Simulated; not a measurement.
# BSiGeH (singlet): one geometry, many settings, part 2 of 2

Gaussian basis; the settings change from run to run. The steps go on from the part before.

## 9. MP2 on RHF/cc-pVDZ

in.yaml

```yaml
crystal:
  periodic: [false, false, false]
  atoms:
    - {symbol: B, position_ang: [0.000000, 1.278842, 1.142002]}
    - {symbol: Ge, position_ang: [0.000000, -0.028376, -0.750319]}
    - {symbol: Si, position_ang: [0.000000, -0.507084, 1.464976]}
    - {symbol: H, position_ang: [0.000000, 2.457913, 1.004440]}
basis:
  gaussian: {orbitals: cc-pVDZ, point_charges: [{charge: -1.00, position_ang: [3.150, 0.248, -0.888]}]}
magnetization: {spin_polarized: false}
correlation: {method: mp2, electrons: valence}
accuracy: high
```

On the command line:

```console
> dft run in.yaml --threads 1 --pin off --events-out ev --progress --plain --max-ram 2393MiB
```

The program printed:

```text
Functional definition: HF
  name "HF"
  cite "Fock, Z. Phys. 61, 126 (1930) doi:10.1007/BF01340294"
  parent pbe
  exchange = exact_x
  correlation = 0
1361 factors; integrals over basis functions are off by at most 4.5e-9 eV
mean field evaluation 1: about -65018.6388 eV, gradient 1.7e1 eV
mean field evaluation 2: about -65018.6861 eV, gradient 1.7e1 eV
mean field evaluation 4: about -65020.0719 eV, gradient 2.3e0 eV
mean field evaluation 8: about -65020.1103 eV, gradient 2.6e-1 eV
mean field evaluation 16: about -65020.1132 eV, gradient 6.6e-6 eV
mean field -65020.11320365 eV, -2389.4450880183 hartree, gradient 9.1e-8 eV, S^2 0.000000; 0 other end points of the search recorded, 0 dependent functions left out; unrestricted orbitals would lower it
15 core orbitals not correlated: weight in the atoms' cores, before any rotation towards them, 1.000 or more for the frozen orbitals, at most 0.000 for the correlated occupied ones
reference -65020.11320365 eV, -2389.4450880183 hartree; 11, 11 occupied and 38, 38 virtual orbitals, 1361 factors
second order -7.37657952 eV of doubles, -0.00000000 eV of singles
Total energy: -65027.48978316 eV, -2389.7161723156 hartree
```

Run time: 2.3 s. Hardware: 1 thread of Arm Neoverse V2, shared host.

## 10. CCSD on UHF/cc-pVDZ

in.yaml

```yaml
crystal:
  periodic: [false, false, false]
  atoms:
    - {symbol: B, position_ang: [0.000000, 1.278842, 1.142002]}
    - {symbol: Ge, position_ang: [0.000000, -0.028376, -0.750319]}
    - {symbol: Si, position_ang: [0.000000, -0.507084, 1.464976]}
    - {symbol: H, position_ang: [0.000000, 2.457913, 1.004440]}
basis:
  gaussian: {orbitals: cc-pVDZ}
magnetization: {spin_polarized: true, initial_magnetization: 0}
correlation: {method: ccsd, electrons: outside_noble_gas}
scf: {omitted_lower_state_checks: [cluster_reference]}
```

The command is unchanged.

The program printed:

```text
Functional definition: HF
  name "HF"
  cite "Fock, Z. Phys. 61, 126 (1930) doi:10.1007/BF01340294"
  parent pbe
  exchange = exact_x
  correlation = 0
these checks for a lower state are left out or cut short: cluster_reference
691 factors; integrals over basis functions are off by at most 7.4e-4 eV
mean field evaluation 1: about -65018.5559 eV, gradient 1.0e1 eV
mean field evaluation 2: about -65018.5926 eV, gradient 1.0e1 eV
mean field evaluation 4: about -65019.6099 eV, gradient 1.6e0 eV
mean field evaluation 8: about -65019.6484 eV, gradient 8.9e-3 eV
mean field evaluation 16: about -65019.7243 eV, gradient 5.2e-1 eV
mean field evaluation 32: about -65019.8499 eV, gradient 2.2e-6 eV
mean field evaluation 64: about -65019.8499 eV, gradient 5.3e-4 eV
mean field evaluation 96: about -65019.6483 eV, gradient 9.0e-3 eV
mean field evaluation 128: about -65019.0305 eV, gradient 6.7e-6 eV
mean field evaluation 160: about -65019.0424 eV, gradient 3.6e-1 eV
mean field evaluation 192: about -65019.8112 eV, gradient 5.3e-1 eV
mean field evaluation 224: about -65019.2719 eV, gradient 5.1e0 eV
mean field -65019.84986961 eV, -2389.4354106709 hartree, gradient 2.1e-6 eV, S^2 0.712807; 18 other end points of the search recorded, 0 dependent functions left out
20 core orbitals not correlated: weight in the atoms' cores, before any rotation towards them, 1.000 or more for the frozen orbitals, at most 0.000 for the correlated occupied ones
reference -65019.84986961 eV, -2389.4354106709 hartree; 6, 6 occupied and 38, 38 virtual orbitals, 691 factors
second order -6.25644699 eV of doubles, -0.00000000 eV of singles
cycle   1  -6.74935993 eV  change   -4.9e-1 eV  update   1.1e-1
cycle   2  -7.11941207 eV  change   -3.7e-1 eV  update   5.2e-2
cycle   3  -7.22687097 eV  change   -1.1e-1 eV  update   4.1e-2
cycle   4  -7.26980834 eV  change   -4.3e-2 eV  update   3.1e-2
cycle   5  -7.31325368 eV  change   -4.3e-2 eV  update   2.2e-2
cycle   6  -7.34884988 eV  change   -3.6e-2 eV  update   1.4e-2
cycle   7  -7.36817636 eV  change   -1.9e-2 eV  update   7.8e-3
cycle   8  -7.37439671 eV  change   -6.2e-3 eV  update   3.8e-3
cycle   9  -7.37588530 eV  change   -1.5e-3 eV  update   1.7e-3
cycle  10  -7.37618958 eV  change   -3.0e-4 eV  update   6.7e-4
cycle  11  -7.37626451 eV  change   -7.5e-5 eV  update   3.5e-4
cycle  12  -7.37619580 eV  change    6.9e-5 eV  update   2.0e-4
cycle  13  -7.37608361 eV  change    1.1e-4 eV  update   1.1e-4
cycle  14  -7.37606871 eV  change    1.5e-5 eV  update   5.4e-5
cycle  15  -7.37609078 eV  change   -2.2e-5 eV  update   2.3e-5
cycle  16  -7.37610337 eV  change   -1.3e-5 eV  update   9.6e-6
WARN: the results are in doubt because among natural orbitals full CI differs from the method by -0.098 eV
Total energy: -65027.22597298 eV, -2389.7064774700 hartree
In doubt: among natural orbitals full CI differs from the method by -0.098 eV
Checks for a lower state left out: cluster_reference
```

Wall time 11 s (1 thread of Arm Neoverse V2, shared host).

From the report: ⟨S²⟩ of the determinant 0.713 (pure singlet: 0.00); correlation -7.3761 eV; T1 0.096; largest double amplitude 0.09. The determinant of CCSD (⟨S²⟩ 0.71) is far from a pure spin state, so its energy mixes those of several spin states; that is harmless only where they are near-degenerate. The program marks this result as in doubt; its last lines say why.

## 11. The runs in one table

 † marks a result that the program doubts.

| level | correlated | functions | energy (eV) | time |
| --- | --- | --- | --- | --- |
| MP2 on RHF/cc-pVDZ | outside noble gas | 64 | -65026.5437 | 2 s |
| CCSD(T) on RHF/6-31G | outside noble gas | 53 | -65015.1258 | 1.4 s |
| HF/STO-3G |  | 33 | -64276.5710 | 0.6 s |
| BCCD on RHF/6-31G † | outside noble gas | 53 | -65014.7668 | 1.5 s |
| BCCD(T) on UHF/STO-3G | outside noble gas | 33 | -64281.6819 | 11 s |
| MP2 on RHF/STO-3G (relativity set) | valence | 33 | -64751.1603 | 0.27 s |
| HF/cc-pVDZ (beside a point charge) |  | 64 | -65019.6948 | 1.8 s |
| MP2 on RHF/cc-pVDZ (beside a point charge) | valence | 64 | -65027.4898 | 2.3 s |
| CCSD on UHF/cc-pVDZ † | outside noble gas | 64 | -65027.2260 | 11 s |

## 12. Outcome

What follows sums up all 2 parts.

```
quantity                                       value
    runs                                           9
quickest  MP2 on RHF/STO-3G (relativity set), 0.27 s
 slowest                 CCSD on UHF/cc-pVDZ †, 11 s
```

**Reading.** Total energies in different bases, with other cores or another treatment of relativity can't be set against each other. «valence» and «outside noble gas» are the program's key words; the logs give how many orbitals each freezes, and for Ga to Kr the 3d shell needn't follow the word's plain sense. CCSD on UHF/cc-pVDZ † took 41 times as long as MP2 on RHF/STO-3G (relativity set); the jobs differ in more than the method.
